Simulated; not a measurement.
**SrCd: a line through an energy map**

Aim: follow the energy of SrCd (Pm-3m, No. 221; 2 atoms in the cell) along one coordinate, amplitude of mode 5 (111 cm⁻¹), with the other held at amplitude of mode 4 (111 cm⁻¹) = −0.130 Å.

Method: DFT LDA, scalar-relativistic, plane waves, PAW.

1 further run of the same task is left out (set aside as unsound or not needed).

### 1 Starting point

The structure is cubic, space group Pm-3m (No. 221). The conventional cell has a = 3.903 Å, b = 3.903 Å, c = 3.903 Å, α = 90.00°, β = 90.00°, γ = 90.00°. Sr (site symmetry m-3m) has 8 Cd at 3.38 Å as nearest neighbours. Around Cd (site symmetry m-3m) lie 8 Sr at 3.38 Å.

Structure file:

```
CELL_PARAMETERS angstrom
3.90305 0.00000 0.00000
0.00000 3.90305 0.00000
0.00000 0.00000 3.90305
ATOMIC_POSITIONS crystal
Sr 0.50000 0.50000 0.50000
Cd 0.00000 0.00000 0.00000
```

It is the result of an earlier relaxation at this level (volume 29.73 Å³/atom; gap on the mesh: none (metal)).

### 2 What is varied

The energy is mapped over two normal modes frozen in (zone-centre modes of the cell shown).

- amplitude of mode 4 (111 cm⁻¹), largest displacement: 11 values from −0.130 to 0.130 Å
- amplitude of mode 5 (111 cm⁻¹), largest displacement: 11 values from −0.130 to 0.130 Å

Nothing else is relaxed (the cell and all other modes fixed). Energies count from the relaxed high-symmetry cell. Points are written as (first, second).

The modes come from a phonon run on the reference cell, made beforehand.

The patterns, per unit of each coordinate (Å):

```
atom      x1     y1     z1     x2      y2     z2
 Sr1   1.000  0.000  0.000  0.000   1.000  0.000
 Cd2  -0.779  0.000  0.000  0.000  -0.779  0.000
```

### 3 Point (−0.130 Å, −0.130 Å)

input.yaml reads:

```yaml
crystal:
  lattice:
    - [3.9030482496, 0.0, 0.0]
    - [0.0, 3.9030482496, 0.0]
    - [0.0, 0.0, 3.9030482496]
  atoms:
    - { symbol: Sr, position: [0.4666926997, 0.4666926997, 0.5] }
    - { symbol: Cd, position: [0.0259610516, 0.0259610516, 0.0] }
basis:
  ecutwfc: 420
kpoints:
  mp_grid: { grid: [12, 12, 12] }
hamiltonian:
  xc: lda
scf:
  occupations: { method: gaussian, width: 0.15 }
output:
  forces: true
  stress: true
  eigenvalues: true
```

Run with:

```
$ dft run input.yaml --threads 1 --pin off --max-ram 2048MiB --backend cpu --events-out ev --progress --plain --runs-dir out
```

What it wrote, cut to the lines that bear on the results:

```text
Warning: RAYON_NUM_THREADS=1 ignored (pool sized by the plan → 1); use --threads N
[...]
Pseudopotentials: kind: paw
Pseudopotential: Sr, paw, valence charge 10, recommended cutoff 420 eV (normal), Sr.paw
Pseudopotential: Cd, paw, valence charge 20, recommended cutoff 420 eV (normal), Cd.paw
Functional definition: SPW92
[...]
Crystal: 2 atoms, lattice volume = 59.458 Å³
Basis set: ecut = 420 eV, 1189 PW (Γ)
Bands: 19, of which v1, the nominal top of the filled ones, is band 15 counted from 1 (14 counted from 0)
Symmetry: 4 space group operations
Space group: Amm2 (ITA 38), of the structure as read, at distance tolerance 3.9e-5 Å
k-points: 301 of 1728 (time reversal used)
[...]
SCF iter   1: F=—  HF=-11562.770617 eV  |F-HF|=—  |Δ(HF+E_count)|=         —  Δρ=6.26e-3  dr2=1.36e-2  ethr=1.77e-3  ⟨swp⟩=5.8  Hψ=29768  notcnv=0
[...]
SCF iter   6: F=-11562.768059 eV  HF=-11562.768059 eV  |F-HF|=1.72e-8  |Δ(HF+E_count)|=   2.26e-7  Δρ=1.01e-5  dr2=6.66e-8  ethr=3.33e-10  ⟨swp⟩=5.6  Hψ=30465  notcnv=0
[...]
SCF converged after 6 iterations
Free energy (F): -11562.768059 eV
[...]
E sigma→0 (E₀):  -11562.759554 eV
Entropy (-TS):   -0.017009 eV (-8.504 meV/atom)
Fermi energy:    9.815483 eV
[...]
--- Forces (eV/Å), atoms counted from 1 ---
  atom   1  Sr     0.56944957     0.56944957     0.00000000
  atom   2  Cd    -0.56950174    -0.56950174     0.00000000
[...]
--- Stress (GPa, compression-positive) ---
        0.746121       1.084006       0.000000
        1.084006       0.746121       0.000000
        0.000000       0.000000       1.241830
  P = ⅓ Tr σ = 0.9114 GPa (9.114 kbar)
--- Band table (eV; the first three rows and the last of 301) ---
  k-point 0: bands = ["-92.7435", "-53.8699", "-53.8667", "-53.8525", "-25.6684", "-7.6491", "-7.6399", "-7.6262", "1.0262", "1.0451", "1.2044", "1.2375", "1.2388", "3.7315", "10.9446", "11.0664", "13.9715", "14.1496", "14.3552"]
[...]
```

Run time: 8.1 s. Hardware: 1 thread of AMD EPYC 9R45 (Zen 5), shared host; peak memory 0.61 GiB.

That is 126 meV from the zero.

### 4 Point (−0.130 Å, −0.104 Å)

input.yaml: that of step 3 with these lines changed.

```diff
@@ -6,4 +6,4 @@
   atoms:
-    - { symbol: Sr, position: [0.4666926997, 0.4666926997, 0.5] }
-    - { symbol: Cd, position: [0.0259610516, 0.0259610516, 0.0] }
+    - { symbol: Sr, position: [0.4666926997, 0.4733541598, 0.5] }
+    - { symbol: Cd, position: [0.0259610516, 0.0207688412, 0.0] }
 basis:
@@ -20 +20,5 @@
   eigenvalues: true
+  write_density: true
+  write_potential: true
+  elf: true
+  volumetric_format: npy
```

Run with:

```
$ dft run input.yaml --threads 1 --pin off --max-ram 2048MiB --backend cpu --events-out ev --progress --plain --runs-dir out
```

What it wrote, cut to the lines that bear on the results:

```text
[...]
SCF converged after 6 iterations
Free energy (F): -11562.791774 eV
[...]
E sigma→0 (E₀):  -11562.783271 eV
Entropy (-TS):   -0.017005 eV (-8.502 meV/atom)
Fermi energy:    9.817412 eV
[...]
--- Forces (eV/Å), atoms counted from 1 ---
  atom   1  Sr     0.55089109     0.45559820     0.00000000
  atom   2  Cd    -0.55095144    -0.45564675     0.00000000
[...]
--- Stress (GPa, compression-positive) ---
        0.525498       0.871111       0.000000
        0.871111       0.680396       0.000000
        0.000000       0.000000       0.994143
  P = ⅓ Tr σ = 0.7333 GPa (7.333 kbar)
--- Band table (eV; the first three rows and the last of 518) ---
  k-point 0: bands = ["-92.7334", "-53.8585", "-53.8559", "-53.8444", "-25.6699", "-7.6466", "-7.6391", "-7.6283", "1.0382", "1.0543", "1.2187", "1.2461", "1.2470", "3.7300", "10.9734", "11.0837", "13.9834", "14.1182", "14.3127"]
[...]
```

Run time: 19 s. Hardware: 1 thread of AMD EPYC 9R45 (Zen 5), shared host; peak memory 0.8 GiB.

Density in a lattice plane of the grid's cell (edges 3.90 and 3.90 Å, at 0.021 of the third edge), which holds Cd.

Ten even steps from ' ' (0.05 e/Å³) to '@' (24.61 e/Å³):
```
%%%%**==::..                              ::==**
++++==::..                                ..::--
::::....                                    ....
                                                
                                                
                                                
                                                
                                                
                                                
                                                
                                                
                                                
                                                
                                                
                                                
                                                
::::....                                    ....
++++==::..                                ..::--
%%%%**==::..                              ::==**
@@@@%%++--..                            ..::==##
```
Columns run along the first of these edges and rows up along the second, over one cell in 24 and 20 even steps from the bottom left corner. Atoms in the plane (fractional): Cd at (0.03, 0.00).

ELF in the same plane.

Ten even steps from ' ' (0.05) to '@' (0.90):
```
@@@@%%**++==--::::::----------::::::::::--++**%%
####**++==--::::::--------------::::..::--==++**
++++====--::::::::--------------::::::::::--====
--------::::::::------------------::::::::::----
::::::::::::::--------::::::::::----::::::::::::
::::::::::::------::::........::::----::::::::::
::::::--------::::....      ....::::--------::::
------------::::....          ....::------------
------------::....              ....::----------
==--------::::..                ....::--------==
------------::....              ....::----------
------------::::....          ....::------------
::::::--------::::....      ....::::--------::::
::::::::::::------::::........::::----::::::::::
::::::::::::::--------::::::::::----::::::::::::
--------::::::::------------------::::::::::----
++++====--::::::::--------------::::::::::--====
####**++==--::::::--------------::::..::--==++**
@@@@%%**++==--::::::----------::::::::::--++**%%
@@@@@@##++==--::::::----------::::::::--==++**%%
```
Columns run along the first of these edges and rows up along the second, over one cell in 24 and 20 even steps from the bottom left corner. Atoms in the plane (fractional): Cd at (0.03, 0.00).

Both are smooth fields of the valence electrons: close to the nuclei they are not physical.

Energy on the map's scale: 102 meV.

### 5 The run at (−0.130 Å, −0.078 Å)

input.yaml reads:

```yaml
crystal:
  lattice:
    - [3.9030482496, 0.0, 0.0]
    - [0.0, 3.9030482496, 0.0]
    - [0.0, 0.0, 3.9030482496]
  atoms:
    - { symbol: Sr, position: [0.4666926997, 0.4800156198, 0.5] }
    - { symbol: Cd, position: [0.0259610516, 0.0155766309, 0.0] }
basis:
  ecutwfc: 420
kpoints:
  mp_grid: { grid: [12, 12, 12] }
hamiltonian:
  xc: lda
scf:
  occupations: { method: gaussian, width: 0.15 }
output:
  forces: true
  stress: true
  eigenvalues: true
```

Run with:

```
$ dft run input.yaml --threads 1 --pin off --max-ram 2048MiB --backend cpu --events-out ev --progress --plain --runs-dir out
```

What it wrote, cut to the lines that bear on the results:

```text
[...]
SCF converged after 6 iterations
Free energy (F): -11562.810219 eV
[...]
E sigma→0 (E₀):  -11562.801719 eV
Entropy (-TS):   -0.017001 eV (-8.501 meV/atom)
Fermi energy:    9.818963 eV
[...]
--- Forces (eV/Å), atoms counted from 1 ---
  atom   1  Sr     0.53643434     0.34168454     0.00000000
  atom   2  Cd    -0.53649806    -0.34172110     0.00000000
[...]
--- Stress (GPa, compression-positive) ---
        0.353973       0.655578       0.000000
        0.655578       0.626578       0.000000
        0.000000       0.000000       0.801512
  P = ⅓ Tr σ = 0.5940 GPa (5.940 kbar)
--- Band table (eV; the first three rows and the last of 518) ---
  k-point 0: bands = ["-92.7256", "-53.8494", "-53.8474", "-53.8383", "-25.6711", "-7.6442", "-7.6385", "-7.6305", "1.0467", "1.0623", "1.2298", "1.2529", "1.2533", "3.7288", "10.9908", "11.1040", "13.9931", "14.0768", "14.2949"]
[...]
```

It took 14 s on 1 thread of AMD EPYC 9R45 (Zen 5), shared host; peak memory 0.81 GiB.

On the map this point reads 84 meV.

### 6 Changed: ecutwfc 800 eV, accuracy high

input.yaml: that of step 5 with these lines changed.

```diff
@@ -9,3 +9,3 @@
 basis:
-  ecutwfc: 420
+  ecutwfc: "800 eV"
 kpoints:
@@ -18,3 +18,4 @@
   forces: true
+  eigenvalues: true
   stress: true
-  eigenvalues: true
+accuracy: high
```

Run with:

```
$ dft run input.yaml --threads 1 --pin off --max-ram 2048MiB --backend cpu --events-out ev --progress --plain --runs-dir out
```

What it wrote, cut to the lines that bear on the results:

```text
Warning: RAYON_NUM_THREADS=1 ignored (pool sized by the plan → 1); use --threads N
[...]
[... 4 set-up lines as earlier in the session ...]
[...]
Crystal: 2 atoms, lattice volume = 59.458 Å³
Basis set: ecut = 800 eV, 3071 PW (Γ)
Bands: 19, of which v1, the nominal top of the filled ones, is band 15 counted from 1 (14 counted from 0)
Symmetry: 2 space group operations
Space group: Pm (ITA 6), of the structure as read, at distance tolerance 3.9e-5 Å
k-points: 518 of 1728 (time reversal used)
[...]
SCF iter   1: F=—  HF=-11562.814681 eV  |F-HF|=—  |Δ(HF+E_count)|=         —  Δρ=6.24e-3  dr2=1.36e-2  ethr=1.77e-3  ⟨swp⟩=6.0  Hψ=52224  notcnv=0
[...]
SCF iter   9: F=-11562.812284 eV  HF=-11562.812284 eV  |F-HF|=1.82e-12  |Δ(HF+E_count)|=  1.82e-12  Δρ=1.11e-7  dr2=7.22e-12  ethr=1.00e-12  ⟨swp⟩=6.7  Hψ=48116  notcnv=0
[...]
SCF converged after 9 iterations
Free energy (F): -11562.812284 eV
[...]
E sigma→0 (E₀):  -11562.803783 eV
Entropy (-TS):   -0.017001 eV (-8.501 meV/atom)
Fermi energy:    9.818865 eV
[...]
--- Forces (eV/Å), atoms counted from 1 ---
  atom   1  Sr     0.53646288     0.34167321     0.00000000
  atom   2  Cd    -0.53646215    -0.34167351     0.00000000
[...]
--- Stress (GPa, compression-positive) ---
        0.352410       0.655228       0.000000
        0.655228       0.625033       0.000000
        0.000000       0.000000       0.799933
  P = ⅓ Tr σ = 0.5925 GPa (5.925 kbar)
--- Band table (eV; the first three rows and the last of 518) ---
  k-point 0: bands = ["-92.7244", "-53.8485", "-53.8466", "-53.8375", "-25.6713", "-7.6443", "-7.6386", "-7.6306", "1.0481", "1.0637", "1.2313", "1.2543", "1.2548", "3.7288", "10.9909", "11.1041", "13.9927", "14.0765", "14.2945"]
[...]
```

Run time: 46 s. Hardware: 1 thread of AMD EPYC 9R45 (Zen 5), shared host; peak memory 1.4 GiB.

| run | ending | energy change | pressure (GPa) | gap (eV) | force (eV/Å) | cycles | time |
| --- | --- | --- | --- | --- | --- | --- | --- |
| step 5 | converged | 0 | 0.6 | 0.00 | 0.64 | 6 | 14 s |
| variant | converged | -1.0 meV/atom | 0.6 | 0.00 | 0.64 | 9 | 46 s |

Changing the cutoff and accuracy level moves the energy by -1.0 meV/atom. Cost: 9 SCF cycles against 6, 46 s against 14 s.

### 7 Grid point (−0.130 Å, −0.052 Å)

input.yaml: that of step 5 with these lines changed.

```diff
@@ -6,4 +6,4 @@
   atoms:
-    - { symbol: Sr, position: [0.4666926997, 0.4800156198, 0.5] }
-    - { symbol: Cd, position: [0.0259610516, 0.0155766309, 0.0] }
+    - { symbol: Sr, position: [0.4666926997, 0.4866770799, 0.5] }
+    - { symbol: Cd, position: [0.0259610516, 0.0103844206, 0.0] }
 basis:
```

Run with:

```
$ dft run input.yaml --threads 1 --pin off --max-ram 2048MiB --backend cpu --events-out ev --progress --plain --runs-dir out
```

What it wrote, cut to the lines that bear on the results:

```text
Warning: RAYON_NUM_THREADS=1 ignored (pool sized by the plan → 1); use --threads N
[...]
[... 4 set-up lines as earlier in the session ...]
[...]
Crystal: 2 atoms, lattice volume = 59.458 Å³
Basis set: ecut = 420 eV, 1189 PW (Γ)
Bands: 19, of which v1, the nominal top of the filled ones, is band 15 counted from 1 (14 counted from 0)
[... 2 set-up lines as earlier in the session ...]
k-points: 518 of 1728 (time reversal used)
[...]
SCF iter   1: F=—  HF=-11562.826042 eV  |F-HF|=—  |Δ(HF+E_count)|=         —  Δρ=6.24e-3  dr2=1.36e-2  ethr=1.77e-3  ⟨swp⟩=5.8  Hψ=51174  notcnv=0
[...]
SCF iter   6: F=-11562.823394 eV  HF=-11562.823394 eV  |F-HF|=3.77e-9  |Δ(HF+E_count)|=   1.85e-7  Δρ=7.28e-6  dr2=3.84e-8  ethr=3.33e-10  ⟨swp⟩=7.9  Hψ=49281  notcnv=0
[...]
SCF converged after 6 iterations
Free energy (F): -11562.823394 eV
[...]
E sigma→0 (E₀):  -11562.814894 eV
Entropy (-TS):   -0.016999 eV (-8.500 meV/atom)
Fermi energy:    9.820091 eV
[...]
--- Forces (eV/Å), atoms counted from 1 ---
  atom   1  Sr     0.52610355     0.22777371     0.00000000
  atom   2  Cd    -0.52616686    -0.22779467     0.00000000
[...]
--- Stress (GPa, compression-positive) ---
        0.231502       0.438108       0.000000
        0.438108       0.586695       0.000000
        0.000000       0.000000       0.663951
  P = ⅓ Tr σ = 0.4940 GPa (4.940 kbar)
--- Band table (eV; the first three rows and the last of 518) ---
  k-point 0: bands = ["-92.7199", "-53.8425", "-53.8414", "-53.8343", "-25.6720", "-7.6419", "-7.6381", "-7.6327", "1.0523", "1.0685", "1.2378", "1.2577", "1.2578", "3.7280", "11.0003", "11.1227", "14.0002", "14.0394", "14.2889"]
[...]
```

Run time: 13 s. Hardware: 1 thread of AMD EPYC 9R45 (Zen 5), shared host; peak memory 0.81 GiB.

That is 70 meV from the zero.

### 8 Grid point (−0.130 Å, −0.026 Å)

input.yaml: that of step 7 with these lines changed.

```diff
@@ -6,4 +6,4 @@
   atoms:
-    - { symbol: Sr, position: [0.4666926997, 0.4866770799, 0.5] }
-    - { symbol: Cd, position: [0.0259610516, 0.0103844206, 0.0] }
+    - { symbol: Sr, position: [0.4666926997, 0.4933385399, 0.5] }
+    - { symbol: Cd, position: [0.0259610516, 0.0051922103, 0.0] }
 basis:
```

Run with:

```
$ dft run input.yaml --threads 1 --pin off --max-ram 2048MiB --backend cpu --events-out ev --progress --plain --runs-dir out
```

What it wrote, cut to the lines that bear on the results:

```text
[...]
SCF converged after 6 iterations
Free energy (F): -11562.831298 eV
[...]
E sigma→0 (E₀):  -11562.822798 eV
Entropy (-TS):   -0.016999 eV (-8.499 meV/atom)
Fermi energy:    9.820773 eV
[...]
--- Forces (eV/Å), atoms counted from 1 ---
  atom   1  Sr     0.51990491     0.11388069     0.00000000
  atom   2  Cd    -0.51996812    -0.11388937     0.00000000
[...]
--- Stress (GPa, compression-positive) ---
        0.158050       0.219369       0.000000
        0.219369       0.562198       0.000000
        0.000000       0.000000       0.581438
  P = ⅓ Tr σ = 0.4339 GPa (4.339 kbar)
--- Band table (eV; the first three rows and the last of 518) ---
  k-point 0: bands = ["-92.7165", "-53.8381", "-53.8377", "-53.8321", "-25.6726", "-7.6396", "-7.6379", "-7.6349", "1.0555", "1.0724", "1.2427", "1.2606", "1.2606", "3.7275", "11.0050", "11.1355", "14.0045", "14.0146", "14.2873"]
[...]
```

It took 14 s on 1 thread of AMD EPYC 9R45 (Zen 5), shared host; peak memory 0.81 GiB.

That is 63 meV from the zero.

### 9 The run at (−0.130 Å, 0.000 Å)

input.yaml: that of step 8 with these lines changed.

```diff
@@ -6,4 +6,4 @@
   atoms:
-    - { symbol: Sr, position: [0.4666926997, 0.4933385399, 0.5] }
-    - { symbol: Cd, position: [0.0259610516, 0.0051922103, 0.0] }
+    - { symbol: Sr, position: [0.4666926997, 0.5, 0.5] }
+    - { symbol: Cd, position: [0.0259610516, 0.0, 0.0] }
 basis:
```

Run with:

```
$ dft run input.yaml --threads 1 --pin off --max-ram 2048MiB --backend cpu --events-out ev --progress --plain --runs-dir out
```

What it wrote, cut to the lines that bear on the results:

```text
Warning: RAYON_NUM_THREADS=1 ignored (pool sized by the plan → 1); use --threads N
[...]
[... 4 set-up lines as earlier in the session ...]
[...]
Crystal: 2 atoms, lattice volume = 59.458 Å³
Basis set: ecut = 420 eV, 1189 PW (Γ)
Bands: 19, of which v1, the nominal top of the filled ones, is band 15 counted from 1 (14 counted from 0)
Symmetry: 8 space group operations
Space group: P4mm (ITA 99), of the structure as read, at distance tolerance 3.9e-5 Å
k-points: 196 of 1728 (time reversal used)
[...]
SCF iter   1: F=—  HF=-11562.836600 eV  |F-HF|=—  |Δ(HF+E_count)|=         —  Δρ=6.24e-3  dr2=1.36e-2  ethr=1.77e-3  ⟨swp⟩=5.8  Hψ=19324  notcnv=0
[...]
SCF iter   6: F=-11562.833932 eV  HF=-11562.833932 eV  |F-HF|=1.25e-9  |Δ(HF+E_count)|=   1.85e-7  Δρ=6.88e-6  dr2=3.38e-8  ethr=3.33e-10  ⟨swp⟩=7.9  Hψ=18868  notcnv=0
[...]
SCF converged after 6 iterations
Free energy (F): -11562.833932 eV
[...]
E sigma→0 (E₀):  -11562.825433 eV
Entropy (-TS):   -0.016999 eV (-8.499 meV/atom)
Fermi energy:    9.821001 eV
[...]
--- Forces (eV/Å), atoms counted from 1 ---
  atom   1  Sr     0.51784005     0.00000000     0.00000000
  atom   2  Cd    -0.51790289    -0.00000000     0.00000000
[...]
--- Stress (GPa, compression-positive) ---
        0.133569       0.000000       0.000000
        0.000000       0.553935       0.000000
        0.000000       0.000000       0.553935
  P = ⅓ Tr σ = 0.4138 GPa (4.138 kbar)
--- Band table (eV; the first three rows and the last of 196) ---
  k-point 0: bands = ["-92.7154", "-53.8365", "-53.8365", "-53.8315", "-25.6728", "-7.6378", "-7.6378", "-7.6368", "1.0566", "1.0738", "1.2443", "1.2615", "1.2615", "3.7273", "11.0064", "11.1400", "14.0059", "14.0059", "14.2871"]
[...]
```

Wall time 4.8 s (1 thread of AMD EPYC 9R45 (Zen 5), shared host); peak memory 0.51 GiB.

Energy on the map's scale: 60 meV.

### 10 The line in numbers

```
amplitude of mode 5 (111 cm⁻¹), largest displacement (Å)  step  energy (meV)  slope (meV per Å)  pressure (GPa)  largest force on an atom (eV/Å)
                                                  −0.130     3           126              −1013            0.91                             0.81
                                                  −0.104     4           102               −811            0.73                             0.71
                                                  −0.078     5            84               −608            0.59                             0.64
                                                  −0.052     7            70               −405            0.49                             0.57
                                                  −0.026     8            63               −203            0.43                             0.53
                                                   0.000     9            60                  0            0.41                             0.52
                                                   0.026     –            63                203            0.43                             0.53
                                                   0.052     –            70                405            0.49                             0.57
                                                   0.078     –            84                608            0.59                             0.64
                                                   0.104     –           102                811            0.73                             0.71
                                                   0.130     –           126               1013            0.91                             0.81
```

Energies count from the relaxed high-symmetry cell. Rows without a step come from runs not printed here or follow by symmetry. Slopes come from the forces (and the stress, where the cell changes), not from differences of energies.

```
                                                            run        outcome
step 6, run with ecutwfc 800 eV, accuracy high (against step 5)  -1.0 meV/atom
```

What this shows: Along the line the energy is lowest at 0.000 Å, 60 meV from the zero. A fit to energies and slopes at the lowest point and its two neighbours puts the minimum at 0.0000 Å, with a curvature of about 7800 meV per Å². The highest point computed, at −0.130 Å, lies 66 meV above the lowest. This is one cut through a surface in two coordinates; the map's lowest point lies off it. With the other coordinates free, the energies away from the reference would be the same or lower.
